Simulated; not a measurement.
# Molecular dynamics of CuClF₁₀

Input file:

```yaml
crystal:
  lattice:
    - [4.376784, 0.0, 0.0]
    - [0.0, 8.826231, 0.0]
    - [-1.007925, 0.0, 8.049419]
  atoms:
    - { symbol: Cu, position: [0.05338854, 0.47649502, 0.49793343] }
    - { symbol: Cu, position: [-0.07068087, 0.0191343, 0.00245883] }
    - { symbol: Cl, position: [0.58624082, -0.02464772, 0.51023317] }
    - { symbol: Cl, position: [0.42339951, 0.52872561, -0.01477285] }
    - { symbol: F, position: [0.75139808, 0.0128565, 0.33525807] }
    - { symbol: F, position: [0.44763361, 0.93949237, 0.69858772] }
    - { symbol: F, position: [0.90623334, 0.85563101, 0.58208853] }
    - { symbol: F, position: [0.70800601, 0.13383259, 0.59462201] }
    - { symbol: F, position: [0.16351007, 0.42153808, 0.02871627] }
    - { symbol: F, position: [1.09554307, 0.32441327, 0.64039111] }
    - { symbol: F, position: [0.64984648, 0.44868835, 0.13616383] }
    - { symbol: F, position: [0.57748469, 0.96150063, 0.06972043] }
    - { symbol: F, position: [0.56057712, 0.40799524, 0.86088103] }
    - { symbol: F, position: [0.03932103, 0.63553801, 0.37183634] }
    - { symbol: F, position: [0.82761223, 0.58318746, 0.63127881] }
    - { symbol: F, position: [0.26665225, 0.06976433, 0.42315724] }
    - { symbol: F, position: [0.33011365, 0.64364977, 0.11694601] }
    - { symbol: F, position: [0.21315354, 0.58376218, 0.83192109] }
    - { symbol: F, position: [0.06967672, 0.84148743, 0.95826905] }
    - { symbol: F, position: [0.91675515, 0.19297817, 0.10623129] }
    - { symbol: F, position: [0.70530827, 0.65174552, 0.94299562] }
    - { symbol: F, position: [0.21815585, 0.37383906, 0.35176483] }
    - { symbol: F, position: [0.22489977, 0.10361855, 0.88720138] }
    - { symbol: F, position: [0.36797027, 0.82149142, 0.43912811] }
basis:
  ecutwfc: 420.0
kpoints:
  mp_grid: { grid: [2, 1, 1] }
hamiltonian:
  xc: pbesol
scf:
  occupations: { method: fermi_dirac, width: 0.05 }
  lower_state_search: "off"
md:
  timestep: 2
  n_steps: 160
  ensemble: nvt_nose_hoover
  temperature: 1120.0
  initial_velocities: maxwell_boltzmann
  seed: 425792
  nose_hoover: { tau: 200.0, chain_length: 3 }
```

Launched with:

```bash
$ dft run input.yaml --threads 1 --pin off --max-ram 3072MiB --backend cpu --events-out ev --progress --plain --runs-dir out
```

It goes on from the last frame of an earlier run, with new velocities.

Output, in part (step lines):

```
md step     0: t =     0.00 fs  T =  1120.0 K  F+E_penalty+E_count = -31267.69653777 eV  E_kin = 3.329738 eV  conserved = -31264.36680020 eV  (17 SCF iters)
md step     1: t =     2.00 fs  T =  1072.9 K  F+E_penalty+E_count = -31267.55517825 eV  E_kin = 3.189786 eV  conserved = -31264.36539592 eV  (14 SCF iters)
md step     2: t =     4.00 fs  T =  1020.5 K  F+E_penalty+E_count = -31267.39816248 eV  E_kin = 3.033846 eV  conserved = -31264.36434975 eV  (14 SCF iters)
md step     3: t =     6.00 fs  T =   968.3 K  F+E_penalty+E_count = -31267.24206016 eV  E_kin = 2.878691 eV  conserved = -31264.36348261 eV  (14 SCF iters)
md step     4: t =     8.00 fs  T =   921.0 K  F+E_penalty+E_count = -31267.10059051 eV  E_kin = 2.738055 eV  conserved = -31264.36280090 eV  (14 SCF iters)
md step     5: t =    10.00 fs  T =   882.0 K  F+E_penalty+E_count = -31266.98428880 eV  E_kin = 2.622299 eV  conserved = -31264.36249553 eV  (8 SCF iters)
md step     6: t =    12.00 fs  T =   853.0 K  F+E_penalty+E_count = -31266.89780582 eV  E_kin = 2.535952 eV  conserved = -31264.36269879 eV  (7 SCF iters)
md step     7: t =    14.00 fs  T =   832.9 K  F+E_penalty+E_count = -31266.83815897 eV  E_kin = 2.476161 eV  conserved = -31264.36329341 eV  (6 SCF iters)
[... lines left out ...]
md step   160: t =   320.00 fs  T =   979.3 K  F+E_penalty+E_count = -31265.90121323 eV  E_kin = 2.911457 eV  conserved = -31264.36154754 eV  (15 SCF iters)
```

The steps, from the saved trajectory:

```csv
time (fs),T (K),potential energy less start (eV),conserved less start (meV/atom)
0.0,1120,0.000,0.00
10.0,882,0.712,0.18
20.0,798,0.964,0.11
30.0,835,0.860,0.09
40.0,843,0.845,0.11
50.0,887,0.727,0.01
60.0,915,0.659,0.06
70.0,843,0.894,0.04
80.0,886,0.789,0.08
90.0,1056,0.311,0.02
100.0,999,0.515,0.15
110.0,998,0.551,0.15
120.0,1014,0.533,-0.04
130.0,793,1.234,0.28
140.0,834,1.143,0.16
150.0,975,0.764,0.11
160.0,992,0.764,0.09
170.0,1068,0.590,0.09
180.0,1064,0.663,0.06
190.0,915,1.161,0.18
200.0,980,1.023,0.16
210.0,1007,1.005,0.15
220.0,967,1.188,0.23
230.0,1044,1.019,0.12
240.0,1091,0.951,0.14
250.0,1060,1.113,0.19
260.0,1128,0.980,0.27
270.0,1343,0.412,0.00
280.0,1017,1.461,0.33
290.0,1095,1.273,0.03
300.0,1248,0.888,0.23
310.0,1197,1.097,0.14
320.0,979,1.795,0.22
```

The run went to its last step. The conserved energy stayed within 0.64 meV per atom of its start (net change 0.22 meV per atom), so the integration is sound. A run of 0.32 ps of so small a system gives no equilibrium averages. Limits of this set-up: coarse k mesh.

Mean squared displacements from the first frame to the last, about the centre of mass: Cu 1.29 Å², Cl 0.73 Å², F 1.54 Å².

Last frame:

```xyz
24
Lattice="4.3768 0.0000 0.0000 0.0000 8.8262 0.0000 -1.0079 0.0000 8.0494" Properties=species:S:1:pos:R:3
Cu -1.108 3.274 4.365
Cu 0.175 0.966 0.073
Cl 2.095 -0.899 3.627
Cl 2.196 5.471 0.021
F 3.494 -0.726 2.695
F 0.819 8.038 4.421
F 2.841 6.482 4.641
F 2.890 -0.030 4.595
F 0.990 4.402 0.594
F 2.451 2.159 5.627
F 2.847 5.281 1.538
F 2.972 9.332 0.912
F 2.286 4.327 7.366
F -0.287 4.164 3.059
F 1.684 4.252 4.357
F 1.566 0.635 3.036
F 1.323 6.757 0.331
F 0.260 5.637 6.568
F -0.880 8.492 7.047
F 4.722 2.170 1.141
F 2.277 6.627 7.675
F 0.207 2.170 4.388
F 0.615 1.362 7.243
F 1.262 7.013 2.582
```

Time of the run: 13 min on 1 thread of Arm Neoverse V1, with other jobs on the host, peak memory 0.54 GiB.
